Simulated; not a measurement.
**As2Se: candidate structures**

2 trial structures of As2Se are relaxed, then compared.

Computed with an electronic-structure code (DFT r2SCAN, scalar-relativistic, plane waves, PAW, unless a step's input says otherwise).

2 further runs of the same task are left out: 2 that didn't finish.

## Step 1: The structure to begin with

Symmetry: I4_1/amd, No. 141, tetragonal system. The conventional cell has a = 7.059 Å, b = 7.059 Å, c = 5.307 Å, α = 90.00°, β = 90.00°, γ = 90.00°. Around As (site symmetry 2/m) lie 2 Se at 2.66 Å and 4 As at 2.83 Å. Around Se (site symmetry -4m2) lie 4 As at 2.66 Å.

Coordinates:

```cif
data_structure
_symmetry_space_group_name_H-M 'I4_1/amd:1'
_symmetry_Int_Tables_number 141
_cell_length_a 7.0588
_cell_length_b 7.0588
_cell_length_c 5.3071
_cell_angle_alpha 90.000
_cell_angle_beta 90.000
_cell_angle_gamma 90.000
_cell_volume 264.44
loop_
_atom_site_label
_atom_site_type_symbol
_atom_site_symmetry_multiplicity
_atom_site_Wyckoff_symbol
_atom_site_fract_x
_atom_site_fract_y
_atom_site_fract_z
_atom_site_occupancy
As1 As 8 c 0.00000 0.75000 0.12500 1
Se1 Se 4 b 0.00000 0.00000 0.50000 1
```

This is candidate A: structure listed in a database for this formula (I4_1/amd, No. 141).

## Step 2: A first look at the start (candidate A)

input.yaml reads:

```yaml
crystal:
  lattice:
    - [-3.529418, 3.529418, 2.653571]
    - [3.529418, -3.529418, 2.653571]
    - [3.529418, 3.529418, -2.653571]
  atoms:
    - { symbol: As, position: [0.875, 0.125, 0.75] }
    - { symbol: As, position: [0.375, 0.125, 0.25] }
    - { symbol: As, position: [0.875, 0.625, 0.75] }
    - { symbol: As, position: [0.875, 0.125, 0.25] }
    - { symbol: Se, position: [0.5, 0.5, 0.0] }
    - { symbol: Se, position: [0.25, 0.75, 0.5] }
basis:
  ecutwfc: 500
kpoints:
  mp_grid: { grid: [4, 4, 4] }
hamiltonian:
  xc: r2scan
scf:
  occupations: { method: gaussian, width: 0.1 }
  lower_state_search: "off"
output:
  forces: true
  stress: true
  eigenvalues: true
```

The run is started by

```sh
dft run input.yaml --threads 1 --pin off --max-ram 3072MiB --backend cpu --events-out ev --progress --plain --runs-dir out
```

Output, shortened:

```text
[...]
SCF converged after 8 iterations
Free energy (F): -30413.576434 eV
[...]
E sigma→0 (E₀):  -30413.562476 eV
Entropy (-TS):   -0.027916 eV (-4.653 meV/atom)
Fermi energy:    9.852913 eV
[...]
--- Forces (eV/Å), atoms counted from 1 ---
  atom   1  As    -0.00000000    -0.00000000    -0.00000000
  atom   2  As    -0.00000000     0.00000000     0.00000000
  atom   3  As     0.00000000     0.00000000    -0.00000000
  atom   4  As     0.00000000     0.00000000     0.00000000
  atom   5  Se     0.00000000     0.00000000     0.00000000
  atom   6  Se     0.00000000    -0.00000000     0.00000000
[...]
--- Stress (GPa, compression-positive) ---
       -1.446028      -0.000000       0.000000
       -0.000000      -1.446028       0.000000
        0.000000       0.000000      -3.303930
  P = ⅓ Tr σ = -2.0653 GPa (-20.653 kbar)
--- Band table (eV; the first three rows and the last of 13) ---
[...]
```

It took 14 s on 1 thread of Arm Neoverse V2, shared host; peak memory 0.82 GiB.

From the probe: pressure -2.1 GPa, largest force 0.00 eV/Å, gap on this mesh none (metal). The gap decides the next run's mesh: 10×10×10 points.

## Step 3: Full relaxation (candidate A)

Changes to input.yaml since step 2:

```diff
@@ -15,3 +15,3 @@
 kpoints:
-  mp_grid: { grid: [4, 4, 4] }
+  mp_grid: { grid: [10, 10, 10] }
 hamiltonian:
@@ -20,3 +20,2 @@
   occupations: { method: gaussian, width: 0.1 }
-  lower_state_search: "off"
 output:
@@ -25 +24,6 @@
   eigenvalues: true
+relax:
+  adjacent_minimum: "off"
+  f_tol: 0.01
+  max_steps: 80
+  cell: { stress_tol: 0.05 }
```

The run is started by

```sh
dft run input.yaml --threads 1 --pin off --max-ram 3072MiB --backend cpu --events-out ev --progress --plain --runs-dir out
```

Output:

```text
Warning: RAYON_NUM_THREADS=1 ignored (pool sized by the plan → 1); use --threads N
Engine: dft, aarch64-unknown-linux-gnu
Pseudopotentials: kind: paw
Pseudopotential: As, paw, valence charge 15, recommended cutoff 500 eV (meta_gga), As.paw
Pseudopotential: Se, paw, valence charge 16, recommended cutoff 500 eV (meta_gga), Se.paw
Functional definition: r2SCAN
  parameter k0 = 0.174
  parameter k1 = 0.065
  parameter a1 = 4.9479
  exchange = r2scan_x(k0 = k0, k1 = k1, a1 = a1)
  correlation = r2scan_c
Crystal: 6 atoms, lattice volume = 132.220 Å³
Basis set: ecut = 500 eV, 3365 PW (Γ), exchange–correlation on 180×180×180 points (64 copies of the dense FFT grid, shifted against one another)
Bands: 56, of which v1, the nominal top of the filled ones, is band 46 counted from 1 (45 counted from 0)
Symmetry: 16 space group operations
Space group: I41/amd (ITA 141), of the structure as read, at distance tolerance 5.1e-5 Å
k-points: 102 of 1000
Non-local potential: As, projectors of the file, l = 0: 2, l = 1: 2, l = 2: 3, l = 3: 1
Non-local potential: Se, projectors of the file, l = 0: 2, l = 1: 2, l = 2: 3, l = 3: 1
PAW form: soft (Blöchl's): semilocal exchange-correlation on the pseudo side does not see the compensation charge
PAW frozen core: As, regenerated for the run's functional (the file was generated under x = pbe(κ = 0.804, μ = 0.2195149727645171), c = pbe(β = 0.06672455060314922))
PAW frozen core: Se, regenerated for the run's functional (the file was generated under x = pbe(κ = 0.804, μ = 0.2195149727645171), c = pbe(β = 0.06672455060314922))
PAW one-centre angular grid: As, 590 points (default); XC on 160 Gauss nodes
PAW one-centre angular grid: Se, 590 points (default); XC on 160 Gauss nodes
Initial density: superposition of atomic densities (neutral atoms: chi_scale 0, normalization atom), corrected by the library's trained network
Initial wavefunctions: pseudopotential atomic-orbital guess
Functional: x = r2scan, c = r2scan; τ floored in thin density (d = 2e-4 eV/Å³)
SCF iter   1: F=—  HF=-30413.776383 eV  |F-HF|=—  |Δ(HF+E_count)|=         —  Δρ=3.01e-3  dr2=9.66e-3  dr2_τ=5.95e-3  ethr=1.77e-3  ⟨swp⟩=6.2  Hψ=20568  notcnv=0  defer=6
preconditioner: auto → Kerker (q_TF=auto, 2.568 Å⁻¹)  [metal: Δε(μ)=0.007 eV  Ē_g=10.180 eV  σ=0.100 eV  W_gap=0.04  n_scr=38 (ndim 8)  ℏωp=18.3 eV  f_vac=0.000  D(μ)=1.97/eV (n_scr^D=12)]
SCF iter   2: F=—  HF=-30413.811362 eV  |F-HF|=—  |Δ(HF+E_count)|=   3.50e-2  Δρ=2.00e-3  dr2=4.97e-3  dr2_τ=6.83e-5  ethr=1.05e-5  ⟨swp⟩=2.0  Hψ=11841  notcnv=0  defer=217
SCF iter   3: F=—  HF=-30413.812509 eV  |F-HF|=—  |Δ(HF+E_count)|=   1.15e-3  Δρ=1.21e-3  dr2=2.21e-3  dr2_τ=2.52e-5  ethr=5.40e-6  ⟨swp⟩=1.0  Hψ=5473  notcnv=0  defer=217
SCF iter   4: F=—  HF=-30413.813055 eV  |F-HF|=—  |Δ(HF+E_count)|=   5.46e-4  Δρ=2.43e-4  dr2=1.32e-4  dr2_τ=1.48e-6  ethr=2.41e-6  ⟨swp⟩=2.0  Hψ=7114  notcnv=0  defer=217
SCF iter   5: F=—  HF=-30413.813063 eV  |F-HF|=—  |Δ(HF+E_count)|=   8.04e-6  Δρ=8.84e-5  dr2=2.06e-5  dr2_τ=2.92e-7  ethr=1.43e-7  ⟨swp⟩=2.0  Hψ=10177  notcnv=0  defer=217
SCF iter   6: F=—  HF=-30413.813053 eV  |F-HF|=—  |Δ(HF+E_count)|=   9.37e-6  Δρ=4.40e-5  dr2=2.86e-6  dr2_τ=6.06e-8  ethr=2.24e-8  ⟨swp⟩=2.0  Hψ=10178  notcnv=0  defer=217
SCF iter   7: F=—  HF=-30413.813054 eV  |F-HF|=—  |Δ(HF+E_count)|=   4.63e-7  Δρ=1.26e-5  dr2=2.47e-7  dr2_τ=6.47e-9  ethr=3.11e-9  ⟨swp⟩=2.0  Hψ=10177  notcnv=0  defer=217
SCF iter   8: F=-30413.813054 eV  HF=-30413.813054 eV  |F-HF|=6.48e-10  |Δ(HF+E_count)|=   1.46e-7  Δρ=3.21e-6  dr2=2.12e-8  dr2_τ=1.71e-10  ethr=1.09e-10  ⟨swp⟩=8.4  Hψ=20347  notcnv=0
SCF 1 converged in 8 iterations: F = -30413.813054 eV  dr2 = 2.12e-8
relax step   1: F+E_penalty+E_count = -30413.81305396 eV  Δ(F+E_penalty+E_count) = +0.000e0 eV  max|allowed force component| = 7.228e-19 eV/Å  Δτ_max = 0.0000 Å  P = -1.578 GPa  Ω = 132.220 Å³  (8 SCF iters, dr2 threshold 1.00e-7 eV, accepted)
Crystal: 6 atoms, lattice volume = 127.365 Å³
Basis set: ecut = 500 eV, 3229 PW (Γ), exchange–correlation on 180×180×180 points (64 copies of the dense FFT grid, shifted against one another)
Initial density: handed on by an earlier stage of this run
Initial wavefunctions: those handed on with the density
iter 1 solved again at ethr=1.10e-5 eV; its pass at ethr=3.10e-3 eV (dr2=1.02e-2 eV) is discarded
SCF iter   1: F=—  HF=-30413.790971 eV  |F-HF|=—  |Δ(HF+E_count)|=         —  Δρ=1.63e-3  dr2=1.01e-2  dr2_τ=5.92e-3  ethr=1.10e-5  ⟨swp⟩=1.3  Hψ=24148  notcnv=0
preconditioner: auto → Kerker (q_TF=auto, 2.584 Å⁻¹)  [metal: Δε(μ)=0.005 eV  Ē_g=10.399 eV  σ=0.100 eV  W_gap=0.03  n_scr=38 (ndim 8)  ℏωp=18.6 eV  f_vac=0.000  D(μ)=2.01/eV (n_scr^D=12)]
SCF iter   2: F=—  HF=-30413.818985 eV  |F-HF|=—  |Δ(HF+E_count)|=   2.80e-2  Δρ=1.11e-3  dr2=3.70e-3  dr2_τ=2.84e-5  ethr=1.10e-5  ⟨swp⟩=2.0  Hψ=8341  notcnv=0
SCF iter   3: F=—  HF=-30413.818520 eV  |F-HF|=—  |Δ(HF+E_count)|=   4.65e-4  Δρ=4.77e-4  dr2=7.87e-4  dr2_τ=9.72e-6  ethr=4.03e-6  ⟨swp⟩=2.2  Hψ=10423  notcnv=0
SCF iter   4: F=—  HF=-30413.818284 eV  |F-HF|=—  |Δ(HF+E_count)|=   2.36e-4  Δρ=1.82e-4  dr2=5.95e-5  dr2_τ=1.04e-6  ethr=8.56e-7  ⟨swp⟩=2.0  Hψ=9398  notcnv=0
SCF iter   5: F=—  HF=-30413.818291 eV  |F-HF|=—  |Δ(HF+E_count)|=   7.49e-6  Δρ=8.64e-5  dr2=1.26e-5  dr2_τ=1.40e-7  ethr=6.46e-8  ⟨swp⟩=2.3  Hψ=8149  notcnv=0
SCF iter   6: F=-30413.818296 eV  HF=-30413.818296 eV  |F-HF|=3.24e-7  |Δ(HF+E_count)|=   4.90e-6  Δρ=1.66e-5  dr2=4.58e-7  dr2_τ=7.70e-9  ethr=6.52e-10  ⟨swp⟩=3.8  Hψ=23433  notcnv=0
SCF 2 converged in 6 iterations: F = -30413.818296 eV  dr2 = 4.58e-7
relax step   2: F+E_penalty+E_count = -30413.81829576 eV  Δ(F+E_penalty+E_count) = -5.242e-3 eV  max|allowed force component| = 7.228e-19 eV/Å  Δτ_max = 0.0000 Å  P = +1.421 GPa  Ω = 127.365 Å³  energy of the carried Pulay correction = +4.910e-4 eV  (6 SCF iters, dr2 threshold 6.00e-7 eV, accepted)
Crystal: 6 atoms, lattice volume = 129.698 Å³
Basis set: ecut = 500 eV, 3261 PW (Γ), exchange–correlation on 180×180×180 points (64 copies of the dense FFT grid, shifted against one another)
iter 1 solved again at ethr=2.74e-6 eV; its pass at ethr=3.10e-3 eV (dr2=2.52e-3 eV) is discarded
SCF iter   1: F=—  HF=-30413.820758 eV  |F-HF|=—  |Δ(HF+E_count)|=         —  Δρ=8.01e-4  dr2=2.49e-3  dr2_τ=1.40e-3  ethr=2.74e-6  ⟨swp⟩=1.7  Hψ=23600  notcnv=0
preconditioner: auto → Kerker (q_TF=auto, 2.577 Å⁻¹)  [metal: Δε(μ)=0.001 eV  Ē_g=10.279 eV  σ=0.100 eV  W_gap=0.01  n_scr=38 (ndim 8)  ℏωp=18.4 eV  f_vac=0.003  D(μ)=1.95/eV (n_scr^D=12)]
SCF iter   2: F=—  HF=-30413.828159 eV  |F-HF|=—  |Δ(HF+E_count)|=   7.40e-3  Δρ=5.29e-4  dr2=8.50e-4  dr2_τ=7.83e-6  ethr=2.71e-6  ⟨swp⟩=2.0  Hψ=7359  notcnv=0
SCF iter   3: F=—  HF=-30413.828040 eV  |F-HF|=—  |Δ(HF+E_count)|=   1.20e-4  Δρ=2.33e-4  dr2=1.91e-4  dr2_τ=2.49e-6  ethr=9.24e-7  ⟨swp⟩=2.0  Hψ=10416  notcnv=0
SCF iter   4: F=—  HF=-30413.827993 eV  |F-HF|=—  |Δ(HF+E_count)|=   4.64e-5  Δρ=8.24e-5  dr2=1.23e-5  dr2_τ=1.58e-7  ethr=2.08e-7  ⟨swp⟩=3.0  Hψ=10438  notcnv=0
SCF iter   5: F=—  HF=-30413.827995 eV  |F-HF|=—  |Δ(HF+E_count)|=   1.77e-6  Δρ=3.96e-5  dr2=2.73e-6  dr2_τ=2.96e-8  ethr=1.34e-8  ⟨swp⟩=3.0  Hψ=10519  notcnv=0
SCF iter   6: F=-30413.827996 eV  HF=-30413.827996 eV  |F-HF|=4.17e-8  |Δ(HF+E_count)|=   1.08e-6  Δρ=8.06e-6  dr2=1.17e-7  dr2_τ=1.99e-9  ethr=6.52e-10  ⟨swp⟩=2.6  Hψ=21377  notcnv=0
SCF 3 converged in 6 iterations: F = -30413.827996 eV  dr2 = 1.17e-7
relax step   3: F+E_penalty+E_count = -30413.82799612 eV  Δ(F+E_penalty+E_count) = -9.700e-3 eV  max|allowed force component| = 1.301e-18 eV/Å  Δτ_max = 0.0000 Å  P = -0.053 GPa  Ω = 129.698 Å³  energy of the carried Pulay correction = +2.549e-4 eV  (6 SCF iters, dr2 threshold 6.00e-7 eV, accepted)
Crystal: 6 atoms, lattice volume = 129.592 Å³
iter 1 solved again at ethr=4.62e-9 eV; its pass at ethr=3.10e-3 eV (dr2=4.25e-6 eV) is discarded
SCF iter   1: F=—  HF=-30413.828011 eV  |F-HF|=—  |Δ(HF+E_count)|=         —  Δρ=3.79e-5  dr2=3.94e-6  dr2_τ=3.15e-6  ethr=4.62e-9  ⟨swp⟩=2.7  Hψ=22948  notcnv=0
preconditioner: auto → Kerker (q_TF=auto, 2.577 Å⁻¹)  [metal: Δε(μ)=0.004 eV  Ē_g=10.287 eV  σ=0.100 eV  W_gap=0.02  n_scr=38 (ndim 8)  ℏωp=18.5 eV  f_vac=0.002  D(μ)=1.97/eV (n_scr^D=12)]
SCF iter   2: F=—  HF=-30413.828026 eV  |F-HF|=—  |Δ(HF+E_count)|=   1.56e-5  Δρ=2.38e-5  dr2=1.21e-6  dr2_τ=1.50e-8  ethr=4.28e-9  ⟨swp⟩=2.0  Hψ=7360  notcnv=0
SCF iter   3: F=—  HF=-30413.828026 eV  |F-HF|=—  |Δ(HF+E_count)|=   8.10e-8  Δρ=1.04e-5  dr2=2.56e-7  dr2_τ=3.21e-9  ethr=1.32e-9  ⟨swp⟩=2.2  Hψ=10240  notcnv=0
SCF iter   4: F=—  HF=-30413.828026 eV  |F-HF|=—  |Δ(HF+E_count)|=   2.76e-8  Δρ=2.69e-6  dr2=1.02e-8  dr2_τ=1.74e-10  ethr=2.78e-10  ⟨swp⟩=3.0  Hψ=10453  notcnv=0
SCF iter   5: F=-30413.828026 eV  HF=-30413.828026 eV  |F-HF|=5.49e-10  |Δ(HF+E_count)|=   3.37e-9  Δρ=1.20e-6  dr2=2.28e-9  dr2_τ=3.02e-11  ethr=1.05e-11  ⟨swp⟩=4.0  Hψ=15858  notcnv=0
SCF 4 converged in 5 iterations: F = -30413.828026 eV  dr2 = 2.28e-9
relax step   4: F+E_penalty+E_count = -30413.82802613 eV  Δ(F+E_penalty+E_count) = -3.002e-5 eV  max|allowed force component| = 5.782e-19 eV/Å  Δτ_max = 0.0000 Å  P = -0.001 GPa  Ω = 129.592 Å³  energy of the carried Pulay correction = +2.649e-4 eV  (5 SCF iters, dr2 threshold 9.64e-9 eV, accepted)
Initial wavefunctions: pseudopotential atomic-orbital guess (no wavefunctions were taken with the density)
iter 1 solved again at ethr=2.17e-8 eV; its pass at ethr=3.10e-3 eV (dr2=2.00e-5 eV) is discarded
SCF iter   1: F=—  HF=-30413.827767 eV  |F-HF|=—  |Δ(HF+E_count)|=         —  Δρ=8.41e-6  dr2=1.15e-8  dr2_τ=4.93e-8  ethr=2.17e-8  ⟨swp⟩=3.0  Hψ=35344  notcnv=0
SCF iter   2: F=—  HF=-30413.827765 eV  |F-HF|=—  |Δ(HF+E_count)|=   1.85e-6  Δρ=4.83e-6  dr2=5.47e-9  dr2_τ=1.29e-9  ethr=1.25e-11  ⟨swp⟩=2.2  Hψ=10461  notcnv=0
SCF iter   3: F=—  HF=-30413.827765 eV  |F-HF|=—  |Δ(HF+E_count)|=   2.55e-8  Δρ=1.75e-6  dr2=1.12e-9  dr2_τ=1.60e-10  ethr=5.95e-12  ⟨swp⟩=2.0  Hψ=7360  notcnv=0
SCF iter   4: F=—  HF=-30413.827765 eV  |F-HF|=—  |Δ(HF+E_count)|=   3.11e-9  Δρ=2.69e-7  dr2=9.01e-11  dr2_τ=1.38e-12  ethr=1.22e-12  ⟨swp⟩=2.0  Hψ=7360  notcnv=0
SCF iter   5: F=-30413.827765 eV  HF=-30413.827765 eV  |F-HF|=1.09e-11  |Δ(HF+E_count)|=  3.64e-11  Δρ=6.80e-8  dr2=1.09e-11  dr2_τ=1.55e-13  ethr=1.00e-12  ⟨swp⟩=4.3  Hψ=16569  notcnv=0
SCF 5 converged in 5 iterations: F = -30413.827765 eV  dr2 = 1.09e-11
relax step   5: F+E_penalty+E_count = -30413.82776548 eV  Δ(F+E_penalty+E_count) = +2.607e-4 eV  max|allowed force component| = 4.481e-18 eV/Å  Δτ_max = 0.0000 Å  P = -0.002 GPa  Ω = 129.592 Å³  stress off target by 1.27e-2 GPa  SCF on the basis re-selected at this cell (its energy is not comparable with the rows above)  (5 SCF iters)
basis re-selected at this cell: Δ(F+E_penalty+E_count) = +2.607e-4 eV, ΔP = -0.000 GPa vs the last step (what re-selecting the basis moved, of the pressure what is left beyond the Pulay correction that the steps carried, after the strain that the cell walked since its last selection, with what the two solves' SCF thresholds leave and, on support functions, any second-order correction that the steps lacked; it is no measure of the basis error at this ecutwfc). This SCF's stress stands 1.27e-2 GPa from its target on what of the cell is left free (relax.cell.stress_tol is 5.00e-2 GPa) and its largest allowed force component is 4.48e-18 eV/Å (relax.f_tol is 1.00e-2 eV/Å): within both
SCF converged after 5 iterations
Free energy (F): -30413.827765 eV
Harris-Foulkes:  -30413.827765 eV  (|F-HF|=1.09e-11)
Internal energy: -30413.817922 eV  (E = F + TS)
E sigma→0 (E₀):  -30413.822844 eV
Entropy (-TS):   -0.009844 eV (-1.641 meV/atom)
Fermi energy:    10.171365 eV
--- Per-component energies (eV) ---
  E_band       = -1730.434052
  E_kinetic    = 643.776108
  E_local      = -11106.045344  (includes V_loc(G=0)·N_el)
  E_nonlocal   = -3870.720439
  E_hartree    = 5911.798109
  E_xc         = -491.799946
  E_vxc        = -548.015552  (∫ρ·V_xc dr)
  E_paw        = -11238.018942  (= ΣΔE_a)
  E_vpaw       = 1298.409932  (= ΣTr[D̂ρ^β])
  E_aug_tail   = -0.000455  (compensation charges beyond the density's cutoff)
  E_vtau       = 28.565654  (kinetic-family band-sum trace: ∫τ·v_τ [+ j·A + Jᵃ·Aᵃ] dr)
  E_ewald      = -10253.447841
  E_core_change = -9.359172  (= ΣΔE_core)
  E_smearing   = -0.009844  (= −TS)
  E_closure    = -0.000000  (closes the sum)
  Σ components = -30413.827765   (vs F -30413.827765, Δ=0.00e0)
--- Forces (eV/Å), atoms counted from 1 ---
  atom   1  As     0.00000000     0.00000000     0.00000000
  atom   2  As     0.00000000     0.00000000    -0.00000000
  atom   3  As    -0.00000000     0.00000000    -0.00000000
  atom   4  As    -0.00000000     0.00000000    -0.00000000
  atom   5  Se     0.00000000     0.00000000     0.00000000
  atom   6  Se     0.00000000    -0.00000000     0.00000000
  max |Σ_I F_I| component: 4.34e-18 eV/Å
--- Stress (GPa, compression-positive) ---
        0.003824       0.000000       0.000000
        0.000000       0.003824       0.000000
        0.000000       0.000000      -0.012669
  P = ⅓ Tr σ = -0.0017 GPa (-0.017 kbar)
--- Band table (eV; the first three rows and the last of 102) ---
  k-point 0: bands = ["-38.7263", "-38.7262", "-38.7102", "-38.7102", "-38.7100", "-38.7100", "-38.6537", "-38.6529", "-38.6517", "-38.6514", "-26.8841", "-26.8708", "-26.8708", "-26.8532", "-26.8430", "-26.8386", "-26.8386", "-26.8360", "-26.8265", "-26.8208", "-26.8208", "-26.8162", "-26.8033", "-26.7613", "-26.7519", "-26.7519", "-26.7409", "-26.7409", "-26.7348", "-26.7010", "-5.8027", "-3.4644", "-0.7622", "-0.7622", "-0.6898", "1.0718", "3.7979", "4.1007", "5.4450", "5.7440", "5.7440", "6.9351", "6.9351", "7.3012", "7.3012", "9.1389", "12.7636", "13.3056", "13.3056", "13.9948", "14.3376", "15.1783", "15.9798", "15.9798", "16.8080", "17.5156"]
  k-point 1: bands = ["-38.7263", "-38.7262", "-38.7102", "-38.7102", "-38.7100", "-38.7100", "-38.6537", "-38.6529", "-38.6517", "-38.6514", "-26.8836", "-26.8710", "-26.8700", "-26.8530", "-26.8431", "-26.8388", "-26.8384", "-26.8359", "-26.8264", "-26.8209", "-26.8208", "-26.8164", "-26.8021", "-26.7611", "-26.7528", "-26.7513", "-26.7420", "-26.7404", "-26.7352", "-26.7023", "-5.7567", "-3.5277", "-0.8247", "-0.7314", "-0.7181", "0.9952", "3.8116", "4.2317", "5.5456", "5.7812", "5.8387", "6.8222", "6.8272", "7.3933", "7.4048", "9.3643", "12.6166", "13.0695", "13.2804", "14.0249", "14.2348", "14.9909", "15.5662", "15.8632", "16.9684", "17.4930"]
  k-point 2: bands = ["-38.7263", "-38.7262", "-38.7102", "-38.7102", "-38.7100", "-38.7100", "-38.6536", "-38.6529", "-38.6517", "-38.6515", "-26.8821", "-26.8716", "-26.8678", "-26.8529", "-26.8435", "-26.8392", "-26.8377", "-26.8356", "-26.8261", "-26.8214", "-26.8207", "-26.8168", "-26.7985", "-26.7604", "-26.7555", "-26.7496", "-26.7450", "-26.7388", "-26.7362", "-26.7060", "-5.6202", "-3.7155", "-0.9568", "-0.7944", "-0.6399", "0.7928", "3.8618", "4.4978", "5.6448", "5.9348", "6.0694", "6.5735", "6.9178", "7.6539", "7.6649", "9.7840", "12.2525", "12.3830", "13.1321", "13.2710", "14.6502", "14.7713", "14.9706", "15.6415", "17.3446", "17.4164"]
  k-point 101: bands = ["-38.7263", "-38.7263", "-38.7102", "-38.7102", "-38.7100", "-38.7100", "-38.6533", "-38.6533", "-38.6516", "-38.6516", "-26.8653", "-26.8653", "-26.8628", "-26.8628", "-26.8403", "-26.8403", "-26.8355", "-26.8355", "-26.8221", "-26.8221", "-26.8216", "-26.8216", "-26.7537", "-26.7537", "-26.7527", "-26.7527", "-26.7505", "-26.7505", "-26.7482", "-26.7482", "-4.4216", "-4.4216", "-1.4897", "-1.4897", "-0.9167", "-0.9167", "5.3515", "5.3515", "6.5987", "6.5987", "7.6245", "7.6245", "9.3191", "9.3191", "9.6967", "9.6967", "10.5405", "10.5405", "10.5956", "10.5956", "12.8874", "12.8874", "13.9290", "13.9290", "17.2877", "17.2877"]
--- Relaxed structure (4 steps of the walk, 4 accepted, 1 SCFs on fresh bases) ---
  F+E_penalty+E_count = -30413.82776548 eV   max|allowed force component| = 4.481e-18 eV/Å   (the final SCF, on the basis selected at the relaxed cell)
  cell:  # Å, volume = 129.5920 Å³
    - [-3.512253124415684, 3.512253124415684, 2.626312756815061]
    - [3.512253124415684, -3.512253124415684, 2.626312756815061]
    - [3.512253124415684, 3.512253124415684, -2.626312756815061]
  atoms:
    - { symbol: As, position: [0.8750000000000001, 0.12499999999999999, 0.7500000000000001] }
    - { symbol: As, position: [0.37500000000000006, 0.12499999999999999, 0.25000000000000006] }
    - { symbol: As, position: [0.875, 0.6250000000000001, 0.75] }
    - { symbol: As, position: [0.875, 0.125, 0.24999999999999994] }
    - { symbol: Se, position: [0.5, 0.5, -3.846066879892166e-34] }
    - { symbol: Se, position: [0.24999999999999997, 0.7500000000000001, 0.5000000000000001] }
```

Wall time 6.2 min (1 thread of Arm Neoverse V2, shared host); peak memory 1.2 GiB.

Relaxation path:

| step | energy from step 1 (eV/cell) | largest force component (eV/Å) | pressure (GPa) | volume (Å³) |
| --- | --- | --- | --- | --- |
| 1 | 0.0000 | 0.0000 | -1.58 | 132.22 |
| 2 | -0.0052 | 0.0000 | 1.42 | 127.37 |
| 3 | -0.0149 | 0.0000 | -0.05 | 129.70 |
| 4 | -0.0150 | 0.0000 | 0.00 | 129.59 |
| 5 | -0.0147 | 0.0000 | 0.00 | 129.59 |

Step 1 is the start. Step 5 repeats the geometry before it on a plane-wave basis chosen anew for that cell, so its energy need not be comparable with the rows above.

Lengths and angles in the start's conventional setting:

|  | before | after | change |
| --- | --- | --- | --- |
| a (Å) | 7.059 | 7.025 | -0.5 % |
| b (Å) | 7.059 | 7.025 | -0.5 % |
| c (Å) | 5.307 | 5.253 | -1.0 % |
| volume (Å³/atom) | 22.04 | 21.60 | -2.0 % |
| shortest distance (Å) | 2.660 | 2.639 | -0.8 % |
| space group (0.01 Å) | I4_1/amd | I4_1/amd | same |

Forces and stress were held to the start's 16 operations: a distortion of lower symmetry was not tested.

## Step 4: Candidate B: AlB2 type (P6/mmm, No. 191)

The structure is hexagonal, space group P6/mmm (No. 191). The conventional cell has a = 4.092 Å, b = 4.092 Å, c = 4.419 Å, α = 90.00°, β = 90.00°, γ = 120.00°. As (site symmetry -6m2) has 3 As at 2.36 Å as nearest neighbours. Se (site symmetry 6/mmm) has 12 As at 3.23 Å as nearest neighbours.

```xyz
3
Lattice="4.0922 0.0000 0.0000 -2.0461 3.5440 0.0000 0.0000 0.0000 4.4185" Properties=species:S:1:pos:R:3 pbc="T T T"
As    0.0000    2.3627    2.2093
As    2.0461    1.1813    2.2093
Se    0.0000    0.0000    0.0000
```

(Part 1 of 3 ends here.)
